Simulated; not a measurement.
# CH5BZn: reading failed and doubtful runs

Aim: try 3 inputs for CH5BZn as typed, read how each ends, and find what has to change.

Computed with an electronic-structure code, Gaussian basis. Level: the settings change from run to run.

### Step 1. The geometry

The geometry comes from an earlier relaxation with PBE0-D4 in a triple-zeta def2 set; it is a stationary point, not always the lowest conformer.

SMILES `C[BH][ZnH]`, 8 atoms, charge 0, spin multiplicity 1.

Atoms are counted from 1 here; the program's logs count them from 0.

Bond lengths: C1–B2 1.556 Å, C1–H4 1.091 Å, C1–H5 1.094 Å, C1–H6 1.107 Å, B2–Zn3 2.088 Å, B2–H7 1.206 Å, Zn3–H8 1.562 Å. Angles: B2–C1–H4 117.4°, B2–C1–H5 114.6°, B2–C1–H6 102.1°, H4–C1–H5 110.0°, H4–C1–H6 106.3°, H5–C1–H6 104.9°, C1–B2–Zn3 125.7°, C1–B2–H7 115.4°, Zn3–B2–H7 118.8°, B2–Zn3–H8 179.6°.

### Step 2. Attempt 1

in.yaml

```yaml
crystal:
  periodic: [false, false, false]
  atoms:
    - {symbol: C, position_ang: [-0.319134, 0.915950, -0.700914]}
    - {symbol: B, position_ang: [0.300173, 0.173148, 0.518148]}
    - {symbol: Zn, position_ang: [0.163252, -1.875861, 0.893480]}
    - {symbol: H, position_ang: [-1.124372, 0.414131, -1.238833]}
    - {symbol: H, position_ang: [-0.589029, 1.958953, -0.510260]}
    - {symbol: H, position_ang: [0.536317, 0.967085, -1.401224]}
    - {symbol: H, position_ang: [0.969171, 0.854188, 1.254414]}
    - {symbol: H, position_ang: [0.063633, -3.407584, 1.185189]}
basis:
  gaussian: {orbitals: def2-mTZVPP, final_grid: {core_spheres: 20, valence_spheres: 16, degree: 47}}
hamiltonian: {xc: {name: CCSD(T)}, dispersion: d3bj}
accuracy: high
scf: {lower_state_search: light}
```

Run with:

```bash
dft run in.yaml --threads 2 --pin off --events-out ev --progress --plain --max-ram 4352MiB
```

The program printed:

```text
Error: YAML parse error: error: line 14 column 19: hamiltonian.xc: no functional is named "CCSD(T)"; the names, which are not case-sensitive, are SVWN5, SPW92, PBE, PBE0, PBEsol, revPBE, revPBE0, RPBE, rPW86-PBE, HSE06, wPBEh, LC-wPBE, HISS, HF, BLYP, B3LYP, B3LYP5, BHLYP, CAM-B3LYP, r2SCAN, r2SCANh, r2SCAN0, r2SCAN50, B97, wB97, wB97X, wB97X-V, B97M-V, wB97M-V, B2PLYP, B2GP-PLYP, PBE0-DH, PBE-QIDH
  --> <input>:14:19
   |
12 | basis:
13 |   gaussian: {orbitals: def2-mTZVPP, final_grid: {core_spheres: 20, valence_spheres:…
14 | hamiltonian: {xc: {name: CCSD(T)}, dispersion: d3bj}
   |                   ^ hamiltonian.xc: no functional is named "CCSD(T)"; the names, which are not case-sensitive, are SVWN5, SPW92, PBE, PBE0, PBEsol, revPBE, revPBE0, RPBE, rPW86-PBE, HSE06, wPBEh, LC-wPBE, HISS, HF, BLYP, B3LYP, B3LYP5, BHLYP, CAM-B3LYP, r2SCAN, r2SCANh, r2SCAN0, r2SCAN50, B97, wB97, wB97X, wB97X-V, B97M-V, wB97M-V, B2PLYP, B2GP-PLYP, PBE0-DH, PBE-QIDH
15 | accuracy: high
16 | scf: {lower_state_search: light}
   |
```

Run time: 0.05 s. Hardware: 2 threads of Arm Neoverse V1, shared host.

What is wrong: Refused before any calculation. The method's name isn't one that the program takes here. Fix: set xc to hf, put the coupled-cluster method under correlation, and drop any dispersion key.

### Step 3. Attempt 2

in.yaml

```yaml
crystal:
  periodic: [false, false, false]
  atoms:
    - {symbol: C, position_ang: [-0.702095, 2.015091, -1.542010]}
    - {symbol: B, position_ang: [0.660381, 0.380926, 1.139927]}
    - {symbol: Zn, position_ang: [0.359153, -4.126895, 1.965655]}
    - {symbol: H, position_ang: [-2.473619, 0.911088, -2.725432]}
    - {symbol: H, position_ang: [-1.295865, 4.309697, -1.122572]}
    - {symbol: H, position_ang: [1.179897, 2.127588, -3.082693]}
    - {symbol: H, position_ang: [2.132176, 1.879213, 2.759710]}
    - {symbol: H, position_ang: [0.139993, -7.496685, 2.607415]}
basis:
  gaussian: {orbitals: cc-pVDZ}
hamiltonian: {xc: {name: RPBE}}
accuracy: high
```

The command is unchanged.

The program printed, cut to the lines that bear on the results:

```text
Functional definition: RPBE
  name "RPBE"
  cite "Hammer, Hansen & Nørskov, Phys. Rev. B 59, 7413 (1999) doi:10.1103/PhysRevB.59.7413"
  cite "Perdew, Burke & Ernzerhof, Phys. Rev. Lett. 77, 3865 (1996) doi:10.1103/PhysRevLett.77.3865"
[...]
1910 factors; integrals over basis functions are off by at most 2.3e-8 eV
[...]
mean field -50188.90000977 eV, -1844.4080561007 hartree, gradient 2.2e-8 eV, S^2 0.000000; 4 other end points of the search recorded, 0 dependent functions left out
reference -50188.90001572 eV, -1844.4080563195 hartree; 23, 23 occupied and 73, 73 virtual orbitals, 1910 factors
Total energy: -50188.90001572 eV, -1844.4080563195 hartree
```

Run time: 9.5 s. Hardware: 2 threads of Arm Neoverse V1, shared host.

Diagnosis: It ended without an error, which proves nothing about the input. The geometry is stretched to more than twice its size. The shortest distance is 2.40 Å (C1–H4), against 1.09 Å in the relaxed molecule. Its energy is no property of the relaxed molecule. To mend it, use the relaxed coordinates.

### Step 4. Attempt 3

in.yaml

```yaml
crystal:
  periodic: [false, false, false]
  atoms:
    - {symbol: C, position_ang: [-0.319134, 0.915950, -0.700914]}
    - {symbol: B, position_ang: [0.300173, 0.173148, 0.518148]}
    - {symbol: Zn, position_ang: [0.163252, -1.875861, 0.893480]}
    - {symbol: H, position_ang: [-1.124372, 0.414131, -1.238833]}
    - {symbol: H, position_ang: [-0.589029, 1.958953, -0.510260]}
    - {symbol: H, position_ang: [0.536317, 0.967085, -1.401224]}
    - {symbol: H, position_ang: [0.969171, 0.854188, 1.254414]}
    - {symbol: H, position_ang: [0.063633, -3.407584, 1.185189]}
basis:
  gaussian: {orbitals: def2-TZVPD, fitting: {mean_field: cc-pVTZ-jkfit}}
total_charge: -1
magnetization: {spin_polarized: true, initial_magnetization: 7}
hamiltonian: {xc: {name: SPW92}}
accuracy: high
output: {forces: true}
```

Launched as before.

The program printed:

```text
Functional definition: SPW92
  name "SPW92"
  cite "Dirac, Proc. Camb. Phil. Soc. 26, 376 (1930) doi:10.1017/S0305004100016108"
  cite "Slater, Phys. Rev. 81, 385 (1951) doi:10.1103/PhysRev.81.385"
  cite "Perdew & Wang, Phys. Rev. B 45, 13244 (1992) doi:10.1103/PhysRevB.45.13244"
  exchange = slater_x
  correlation = pw_c
Error: <dir> the basis set cc-pVTZ-JKFIT has no functions for Zn
```

Wall time 0.05 s (2 threads of Arm Neoverse V1, shared host).

Diagnosis: Refused before any calculation. The fitting set named has no entry for an element of this molecule. Cure: leave the fitting key out, or name a set that covers all elements and suits the basis. The input also asks for charge -1 and multiplicity 8, not those of the species named; set them back first.

### Step 5. How the tries ended

```
attempt                level      ended                                                               cause    time
      1  CCSD(T)/def2-mTZVPP    refused             the method's name isn't one that the program takes here  0.05 s
      2         RPBE/cc-pVDZ  converged               the geometry is stretched to more than twice its size   9.5 s
      3     SPW92/def2-TZVPD    refused  the fitting set named has no entry for an element of this molecule  0.05 s
```

In words: 2 refused, 1 converged. A refusal costs next to no computing time. The dangerous case is the input that converges on a wrong geometry, charge, spin, basis or grid: often only a look at the input shows it.
